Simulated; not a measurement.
# SnH2− (doublet): one geometry, many settings at a displaced geometry (v1)

Aim: run SnH2− (doublet) at one geometry under a spread of methods and options, and see what each costs and gives.

The runs use an electronic-structure code, Gaussian basis; the settings change from run to run.

14 further runs of the same task are left out: 4 that didn't finish, 10 set aside as unsound or not needed.

### Step 1. The system

The geometry is a PBE0/def2-TZVPD stationary point (not a proven minimum) with its atoms shifted at random (size 0.040 Å). No spin-orbit coupling is included. Elements past krypton take def2 core potentials.

3 atoms, charge -1, spin multiplicity 2.

Atoms are counted from 1 here; the program's logs count them from 0.

Bond lengths: Sn1–H2 1.801 Å, Sn1–H3 1.798 Å. Angles: H2–Sn1–H3 89.6°.

### Step 2. CCSD/def2-mTZVP

File in.yaml:

```yaml
crystal:
  periodic: [false, false, false]
  atoms:
    - {symbol: Sn, position_ang: [-0.000387, -0.021315, 0.000542]}
    - {symbol: H, position_ang: [-0.001220, 1.225520, -1.298705]}
    - {symbol: H, position_ang: [0.046744, 1.284824, 1.234875]}
basis:
  gaussian: {orbitals: def2-mTZVP}
total_charge: -1
magnetization: {spin_polarized: false, initial_magnetization: 1}
hamiltonian: {xc: {name: PBE}}
correlation: {method: ccsd, electrons: outside_noble_gas}
```

Started as:

```bash
dft run in.yaml --threads 1 --pin off --events-out ev --progress --plain --max-ram 2393MiB
```

The log of the run:

```text
Functional definition: PBE
  name "PBE"
  cite "Perdew, Burke & Ernzerhof, Phys. Rev. Lett. 77, 3865 (1996) doi:10.1103/PhysRevLett.77.3865"
  parent pbe
  parameter kappa = 0.804
  parameter beta = 0.06672455060314922
  exchange = pbe_x(kappa = kappa, mu = beta*pi^2/3)
  correlation = pbe_c(beta = beta)
504 factors; integrals over basis functions are off by at most 2.4e-4 eV
mean field evaluation 1: about -5862.9873 eV, gradient 1.8e1 eV
mean field evaluation 2: about -5862.9852 eV, gradient 1.8e1 eV
mean field evaluation 4: about -5863.6391 eV, gradient 1.7e0 eV
mean field evaluation 8: about -5863.6554 eV, gradient 9.4e-2 eV
mean field evaluation 16: about -5863.6554 eV, gradient 5.4e-6 eV
mean field -5863.65539055 eV, -215.4853610742 hartree, gradient 5.4e-6 eV, S^2 0.750000; 0 other end points of the search recorded, 0 dependent functions left out
9 core orbitals not correlated: weight in the atoms' cores, before any rotation towards them, 0.998 or more for the frozen orbitals, at most 0.001 for the correlated occupied ones
reference -5836.11991327 eV, -214.4734509486 hartree; 4, 3 occupied and 29, 30 virtual orbitals, 504 factors
second order -2.21930406 eV of doubles, -0.26718609 eV of singles
cycle   1  -2.82382022 eV  change   -3.4e-1 eV  update   5.9e-2
cycle   2  -2.97314831 eV  change   -1.5e-1 eV  update   2.2e-2
cycle   3  -2.98738968 eV  change   -1.4e-2 eV  update   6.7e-3
cycle   4  -2.98838503 eV  change   -1.0e-3 eV  update   2.5e-3
cycle   5  -2.98797370 eV  change    4.1e-4 eV  update   8.0e-4
cycle   6  -2.98789668 eV  change    7.7e-5 eV  update   2.4e-4
cycle   7  -2.98798042 eV  change   -8.4e-5 eV  update   9.5e-5
cycle   8  -2.98799291 eV  change   -1.2e-5 eV  update   2.9e-5
cycle   9  -2.98798754 eV  change    5.4e-6 eV  update   1.0e-5
cycle  10  -2.98798932 eV  change   -1.8e-6 eV  update   3.8e-6
Total energy: -5839.10790260 eV, -214.5832575309 hartree
```

Run time: 2.4 s. Hardware: 1 thread of Arm Neoverse N1, shared host.

From the report: correlation -2.9880 eV; T1 0.028; largest double amplitude 0.04. The orbitals are Kohn-Sham ones, so correlation energy and T1 don't compare with those on Hartree-Fock orbitals.

### Step 3. BCCD(T) on UHF/def2-SVP

File in.yaml:

```yaml
crystal:
  periodic: [false, false, false]
  atoms:
    - {symbol: Sn, position_ang: [-0.000387, -0.021315, 0.000542]}
    - {symbol: H, position_ang: [-0.001220, 1.225520, -1.298705]}
    - {symbol: H, position_ang: [0.046744, 1.284824, 1.234875]}
basis:
  gaussian: {orbitals: def2-SVP}
total_charge: -1
magnetization: {spin_polarized: true, initial_magnetization: 1}
correlation: {method: bccd_t, electrons: outside_noble_gas}
scf: {lower_state_search: light}
output: {forces: true}
```

The command is unchanged.

The log of the run (excerpt; [...] marks lines left out):

```text
Functional definition: HF
  name "HF"
  cite "Fock, Z. Phys. 61, 126 (1930) doi:10.1007/BF01340294"
  parent pbe
[...]
444 factors; integrals over basis functions are off by at most 5.4e-4 eV
[...]
mean field -5836.49740200 eV, -214.4873234035 hartree, gradient 1.3e-6 eV, S^2 0.764072; 2 other end points of the search recorded, 0 dependent functions left out
determinant -5836.49740200 eV, -214.4873234035 hartree, with singles and doubles -5839.33722137 eV, -214.5916848403 hartree
determinant -5833.87764797 eV, -214.3910492186 hartree, with singles and doubles -5836.79239785 eV, -214.4981643011 hartree
determinant -5833.12014675 eV, -214.3632115621 hartree, with singles and doubles -5835.98200068 eV, -214.4683827544 hartree
9 core orbitals not correlated: weight in the atoms' cores, before any rotation towards them, 0.999 or more for the frozen orbitals, at most 0.001 for the correlated occupied ones
reference -5836.49740200 eV, -214.4873234035 hartree; 4, 3 occupied and 23, 24 virtual orbitals, 444 factors
second order -2.20654144 eV of doubles, -0.00000000 eV of singles
cycle   1  -2.83736928 eV  change    2.5e-3 eV  update   2.5e-3
[...]
cycle   8  -2.83687332 eV  change   -1.9e-7 eV  update   1.2e-6
perturbative correction -0.06042522 eV, -0.0022205860 hartree
[...]
Total energy: -5839.39470055 eV, -214.5937971612 hartree
Atom 0 at    -0.000387    -0.021315     0.000542 Å, force    -0.004860    -0.246501    -0.014789 eV/Å
Atom 1 at    -0.001220     1.225520    -1.298705 Å, force    -0.001617     0.107882    -0.195943 eV/Å
Atom 2 at     0.046744     1.284824     1.234875 Å, force     0.006477     0.138619     0.210732 eV/Å
Dipole moment:    -0.003214    -0.178937     0.006219 e Å
```

It took 3.2 s on 1 thread of Arm Neoverse N1, shared host.

From the report: ⟨S²⟩ of the determinant 0.764 (pure doublet: 0.75); correlation -2.8973 eV; largest double amplitude 0.07.

### Step 4. CCSD(T)/def2-SVPD

File in.yaml:

```yaml
crystal:
  periodic: [false, false, false]
  atoms:
    - {symbol: Sn, position_ang: [-0.000387, -0.021315, 0.000542]}
    - {symbol: H, position_ang: [-0.001220, 1.225520, -1.298705]}
    - {symbol: H, position_ang: [0.046744, 1.284824, 1.234875]}
basis:
  gaussian: {orbitals: def2-SVPD}
total_charge: -1
magnetization: {spin_polarized: true, initial_magnetization: 1}
hamiltonian: {xc: {name: r2SCAN}}
correlation: {method: ccsd_t, electrons: outside_noble_gas}
```

The command is unchanged.

The log of the run (excerpt; [...] marks lines left out):

```text
Functional definition: r2SCAN
  name "r2SCAN"
  cite "Furness, Kaplan, Ning, Perdew & Sun, J. Phys. Chem. Lett. 11, 8208 (2020) doi:10.1021/acs.jpclett.0c02405"
  cite "Furness, Kaplan, Ning, Perdew & Sun, J. Phys. Chem. Lett. 11, 9248 (2020) doi:10.1021/acs.jpclett.0c03077"
  parent r2scan
[...]
584 factors; integrals over basis functions are off by at most 3.3e-4 eV
[...]
mean field -5865.87800601 eV, -215.5670406858 hartree, gradient 1.0e-6 eV, S^2 0.757402; 0 other end points of the search recorded, 0 dependent functions left out
9 core orbitals not correlated: weight in the atoms' cores, before any rotation towards them, 0.998 or more for the frozen orbitals, at most 0.001 for the correlated occupied ones
reference -5836.21746147 eV, -214.4770357786 hartree; 4, 3 occupied and 35, 36 virtual orbitals, 584 factors
second order -2.55998043 eV of doubles, -0.17435801 eV of singles
cycle   1  -3.14865431 eV  change   -4.2e-1 eV  update   5.6e-2
[...]
cycle   9  -3.31282905 eV  change    4.5e-6 eV  update   8.3e-6
perturbative correction -0.09060703 eV, -0.0033297469 hartree
Total energy: -5839.62089755 eV, -214.6021097476 hartree
```

It took 5.5 s on 1 thread of Arm Neoverse N1, shared host.

From the report: ⟨S²⟩ of the determinant 0.757 (pure doublet: 0.75); correlation -3.4034 eV; T1 0.023; largest double amplitude 0.06. The orbitals are Kohn-Sham ones, so correlation energy and T1 don't compare with those on Hartree-Fock orbitals.

### Step 5. MP2 on ROHF/def2-SVP

File in.yaml:

```yaml
crystal:
  periodic: [false, false, false]
  atoms:
    - {symbol: Sn, position_ang: [-0.000387, -0.021315, 0.000542]}
    - {symbol: H, position_ang: [-0.001220, 1.225520, -1.298705]}
    - {symbol: H, position_ang: [0.046744, 1.284824, 1.234875]}
basis:
  gaussian: {orbitals: def2-SVP}
total_charge: -1
magnetization: {spin_polarized: false, initial_magnetization: 1}
correlation: {method: mp2, electrons: all}
scf: {lower_state_search: full}
```

Launched as before.

The log of the run:

```text
Functional definition: HF
  name "HF"
  cite "Fock, Z. Phys. 61, 126 (1930) doi:10.1007/BF01340294"
  parent pbe
  exchange = exact_x
  correlation = 0
444 factors; integrals over basis functions are off by at most 5.4e-4 eV
mean field evaluation 1: about -5835.9787 eV, gradient 8.9e0 eV
mean field evaluation 2: about -5836.0065 eV, gradient 8.9e0 eV
mean field evaluation 4: about -5836.4058 eV, gradient 8.2e-1 eV
mean field evaluation 8: about -5836.4112 eV, gradient 7.9e-4 eV
mean field evaluation 16: about -5836.1461 eV, gradient 4.5e0 eV
mean field evaluation 32: about -5836.4101 eV, gradient 3.5e-1 eV
mean field -5836.41120661 eV, -214.4841557812 hartree, gradient 6.2e-6 eV, S^2 0.750000; 3 other end points of the search recorded, 0 dependent functions left out
reference -5836.41120661 eV, -214.4841557812 hartree; 13, 12 occupied and 23, 24 virtual orbitals, 444 factors
second order -3.44094994 eV of doubles, -0.04985206 eV of singles
Total energy: -5839.90200860 eV, -214.6124403884 hartree
```

Wall time 0.81 s (1 thread of Arm Neoverse N1, shared host).

### Step 6. MP2 on ROHF/def2-TZVP

Edit in.yaml of step 5 so:

```diff
@@ -7,6 +7,7 @@
 basis:
-  gaussian: {orbitals: def2-SVP}
+  gaussian: {orbitals: def2-TZVP}
 total_charge: -1
 magnetization: {spin_polarized: false, initial_magnetization: 1}
-correlation: {method: mp2, electrons: all}
-scf: {lower_state_search: full}
+correlation: {method: mp2, electrons: outside_noble_gas}
+accuracy: high
+output: {forces: true}
```

The command is unchanged.

The log of the run (excerpt; [...] marks lines left out):

```text
Functional definition: HF
  name "HF"
  cite "Fock, Z. Phys. 61, 126 (1930) doi:10.1007/BF01340294"
  parent pbe
[...]
1165 factors; integrals over basis functions are off by at most 2.8e-9 eV
[...]
mean field -5836.74448630 eV, -214.4964035840 hartree, gradient 3.1e-8 eV, S^2 0.750000; 0 other end points of the search recorded, 0 dependent functions left out
[...]
9 core orbitals not correlated: weight in the atoms' cores, before any rotation towards them, 0.999 or more for the frozen orbitals, at most 0.001 for the correlated occupied ones
reference -5836.74448630 eV, -214.4964035840 hartree; 4, 3 occupied and 49, 50 virtual orbitals, 1165 factors
second order -2.72438005 eV of doubles, -0.04764871 eV of singles
[...]
Total energy: -5839.51651506 eV, -214.5982737621 hartree
Atom 0 at    -0.000387    -0.021315     0.000542 Å, force     0.001462     0.101923    -0.023481 eV/Å
Atom 1 at    -0.001220     1.225520    -1.298705 Å, force    -0.002039    -0.062861    -0.046993 eV/Å
Atom 2 at     0.046744     1.284824     1.234875 Å, force     0.000577    -0.039062     0.070474 eV/Å
Dipole moment:    -0.003976    -0.220884     0.007217 e Å
```

It took 6 s on 1 thread of Arm Neoverse N1, shared host.

### Step 7. MP2 on UHF/def2-mTZVP

File in.yaml:

```yaml
crystal:
  periodic: [false, false, false]
  atoms:
    - {symbol: Sn, position_ang: [-0.000387, -0.021315, 0.000542]}
    - {symbol: H, position_ang: [-0.001220, 1.225520, -1.298705]}
    - {symbol: H, position_ang: [0.046744, 1.284824, 1.234875]}
basis:
  gaussian: {orbitals: def2-mTZVP}
total_charge: -1
magnetization: {spin_polarized: true, initial_magnetization: 1}
correlation: {method: mp2, electrons: all}
```

Same command.

The log of the run:

```text
Functional definition: HF
  name "HF"
  cite "Fock, Z. Phys. 61, 126 (1930) doi:10.1007/BF01340294"
  parent pbe
  exchange = exact_x
  correlation = 0
504 factors; integrals over basis functions are off by at most 2.4e-4 eV
mean field evaluation 1: about -5836.0482 eV, gradient 7.6e0 eV
mean field evaluation 2: about -5836.0777 eV, gradient 7.6e0 eV
mean field evaluation 4: about -5836.6409 eV, gradient 1.1e0 eV
mean field evaluation 8: about -5836.6672 eV, gradient 2.0e-3 eV
mean field -5836.66725668 eV, -214.4935654477 hartree, gradient 3.8e-6 eV, S^2 0.766658; 0 other end points of the search recorded, 0 dependent functions left out
reference -5836.66725668 eV, -214.4935654477 hartree; 13, 12 occupied and 29, 30 virtual orbitals, 504 factors
second order -4.65987737 eV of doubles, -0.00000000 eV of singles
Total energy: -5841.32713405 eV, -214.6648127824 hartree
```

Wall time 0.87 s (1 thread of Arm Neoverse N1, shared host).

From the report: ⟨S²⟩ of the determinant 0.767 (pure doublet: 0.75).

### Step 8. BCCD(T) on ROHF/def2-SVPD

File in.yaml:

```yaml
crystal:
  periodic: [false, false, false]
  atoms:
    - {symbol: Sn, position_ang: [-0.000387, -0.021315, 0.000542]}
    - {symbol: H, position_ang: [-0.001220, 1.225520, -1.298705]}
    - {symbol: H, position_ang: [0.046744, 1.284824, 1.234875]}
basis:
  gaussian: {orbitals: def2-SVPD}
total_charge: -1
magnetization: {spin_polarized: false, initial_magnetization: 1}
correlation: {method: bccd_t, electrons: outside_noble_gas, diis_vectors: 12}
scf: {omitted_lower_state_checks: [cluster_reference]}
output: {forces: true}
```

Launched as before.

The log of the run (excerpt; [...] marks lines left out):

```text
Functional definition: HF
  name "HF"
  cite "Fock, Z. Phys. 61, 126 (1930) doi:10.1007/BF01340294"
  parent pbe
[...]
584 factors; integrals over basis functions are off by at most 3.3e-4 eV
[...]
mean field -5836.47197455 eV, -214.4863889618 hartree, gradient 6.1e-6 eV, S^2 0.750000; 0 other end points of the search recorded, 0 dependent functions left out
9 core orbitals not correlated: weight in the atoms' cores, before any rotation towards them, 0.999 or more for the frozen orbitals, at most 0.001 for the correlated occupied ones
reference -5836.47197455 eV, -214.4863889618 hartree; 4, 3 occupied and 35, 36 virtual orbitals, 584 factors
second order -2.47099870 eV of doubles, -0.05079274 eV of singles
cycle   1  -3.01177318 eV  change   -4.9e-1 eV  update   6.2e-2
[...]
cycle  12  -3.18692268 eV  change    9.2e-7 eV  update   5.6e-7
perturbative correction -0.08710676 eV, -0.0032011145 hartree
[...]
Total energy: -5839.74600400 eV, -214.6067073249 hartree
Atom 0 at    -0.000387    -0.021315     0.000542 Å, force    -0.006229    -0.322347    -0.012530 eV/Å
Atom 1 at    -0.001220     1.225520    -1.298705 Å, force    -0.001164     0.145682    -0.209451 eV/Å
Atom 2 at     0.046744     1.284824     1.234875 Å, force     0.007393     0.176665     0.221981 eV/Å
Dipole moment:    -0.004392    -0.243840     0.007815 e Å
Checks for a lower state left out: cluster_reference
```

Run time: 6 s. Hardware: 1 thread of Arm Neoverse N1, shared host.

From the report: correlation -3.2740 eV; largest double amplitude 0.06.

### Step 9. MP2 on ROHF/def2-mTZVP

File in.yaml:

```yaml
crystal:
  periodic: [false, false, false]
  atoms:
    - {symbol: Sn, position_ang: [-0.000387, -0.021315, 0.000542]}
    - {symbol: H, position_ang: [-0.001220, 1.225520, -1.298705]}
    - {symbol: H, position_ang: [0.046744, 1.284824, 1.234875]}
basis:
  gaussian: {orbitals: def2-mTZVP}
total_charge: -1
magnetization: {spin_polarized: false, initial_magnetization: 1}
correlation: {method: mp2, electrons: outside_noble_gas}
```

Launched as before.

The log of the run:

```text
Functional definition: HF
  name "HF"
  cite "Fock, Z. Phys. 61, 126 (1930) doi:10.1007/BF01340294"
  parent pbe
  exchange = exact_x
  correlation = 0
504 factors; integrals over basis functions are off by at most 2.4e-4 eV
mean field evaluation 1: about -5836.0115 eV, gradient 1.0e1 eV
mean field evaluation 2: about -5836.0413 eV, gradient 1.0e1 eV
mean field evaluation 4: about -5836.5678 eV, gradient 1.1e0 eV
mean field evaluation 8: about -5836.5789 eV, gradient 1.8e-3 eV
mean field -5836.57889984 eV, -214.4903183940 hartree, gradient 1.7e-6 eV, S^2 0.750000; 0 other end points of the search recorded, 0 dependent functions left out
mean field evaluation 16: about -5836.5741 eV, gradient 3.6e0 eV
9 core orbitals not correlated: weight in the atoms' cores, before any rotation towards them, 0.999 or more for the frozen orbitals, at most 0.001 for the correlated occupied ones
reference -5836.57889984 eV, -214.4903183940 hartree; 4, 3 occupied and 29, 30 virtual orbitals, 504 factors
second order -2.04264555 eV of doubles, -0.04534258 eV of singles
Total energy: -5838.66688798 eV, -214.5670505426 hartree
```

It took 0.96 s on 1 thread of Arm Neoverse N1, shared host.

### Step 10. CCSDT(Q)/def2-mTZVP

Edit in.yaml of step 9 so:

```diff
@@ -10,2 +10,4 @@
 magnetization: {spin_polarized: false, initial_magnetization: 1}
-correlation: {method: mp2, electrons: outside_noble_gas}
+hamiltonian: {xc: {name: PBE}}
+correlation: {method: ccsdt_q, electrons: outside_noble_gas}
+output: {forces: true}
```

The command is unchanged.

The log of the run (excerpt; [...] marks lines left out):

```text
Functional definition: PBE
  name "PBE"
  cite "Perdew, Burke & Ernzerhof, Phys. Rev. Lett. 77, 3865 (1996) doi:10.1103/PhysRevLett.77.3865"
  parent pbe
[...]
859 factors; integrals over basis functions are off by at most 1.8e-7 eV
[...]
mean field -5863.65538674 eV, -215.4853609342 hartree, gradient 5.7e-6 eV, S^2 0.750000; 0 other end points of the search recorded, 0 dependent functions left out
9 core orbitals not correlated: weight in the atoms' cores, before any rotation towards them, 0.998 or more for the frozen orbitals, at most 0.001 for the correlated occupied ones
reference -5836.11995508 eV, -214.4734524849 hartree; 4, 3 occupied and 29, 30 virtual orbitals, 859 factors
second order -2.21931470 eV of doubles, -0.26718583 eV of singles
cycle   1  -2.82382193 eV  change   -3.4e-1 eV  update   6.6e-2
[...]
cycle  14  -3.09347187 eV  change    8.5e-7 eV  update   4.7e-7
perturbative correction -0.00271203 eV, -0.0000996652 hartree
[...]
Total energy: -5839.21613897 eV, -214.5872351444 hartree
Atom 0 at    -0.000387    -0.021315     0.000542 Å, force    -0.008211    -0.431866    -0.009499 eV/Å
Atom 1 at    -0.001220     1.225520    -1.298705 Å, force    -0.001328     0.199133    -0.272134 eV/Å
Atom 2 at     0.046744     1.284824     1.234875 Å, force     0.009539     0.232732     0.281633 eV/Å
Dipole moment:    -0.003249    -0.180648     0.006078 e Å
```

Wall time 76 s (1 thread of Arm Neoverse N1, shared host); peak memory 0.69 GiB.

From the report: correlation -3.0962 eV; T1 0.027; largest double amplitude 0.04. The orbitals are Kohn-Sham ones, so correlation energy and T1 don't compare with those on Hartree-Fock orbitals.

### Step 11. The runs in one table

```csv
level,correlated,functions,energy (eV),time
CCSD/def2-mTZVP (on PBE orbitals),outside noble gas,42,-5839.1079,2.4 s
BCCD(T) on UHF/def2-SVP,outside noble gas,36,-5839.3947,3.2 s
CCSD(T)/def2-SVPD (on r2SCAN orbitals),outside noble gas,48,-5839.6209,5.5 s
MP2 on ROHF/def2-SVP,all,36,-5839.9020,0.81 s
MP2 on ROHF/def2-TZVP,outside noble gas,62,-5839.5165,6 s
MP2 on UHF/def2-mTZVP,all,42,-5841.3271,0.87 s
BCCD(T) on ROHF/def2-SVPD,outside noble gas,48,-5839.7460,6 s
MP2 on ROHF/def2-mTZVP,outside noble gas,42,-5838.6669,0.96 s
CCSDT(Q)/def2-mTZVP (on PBE orbitals),outside noble gas,42,-5839.2161,76 s
```

### Step 12. Results

```
quantity                                        value
    runs                                            9
quickest                 MP2 on ROHF/def2-SVP, 0.81 s
 slowest  CCSDT(Q)/def2-mTZVP (on PBE orbitals), 76 s
```

In words: Total energies in different bases, with other cores or another treatment of relativity can't be set against each other. CCSDT(Q)/def2-mTZVP (on PBE orbitals) took 93 times as long as MP2 on ROHF/def2-SVP; the jobs differ in more than the method.
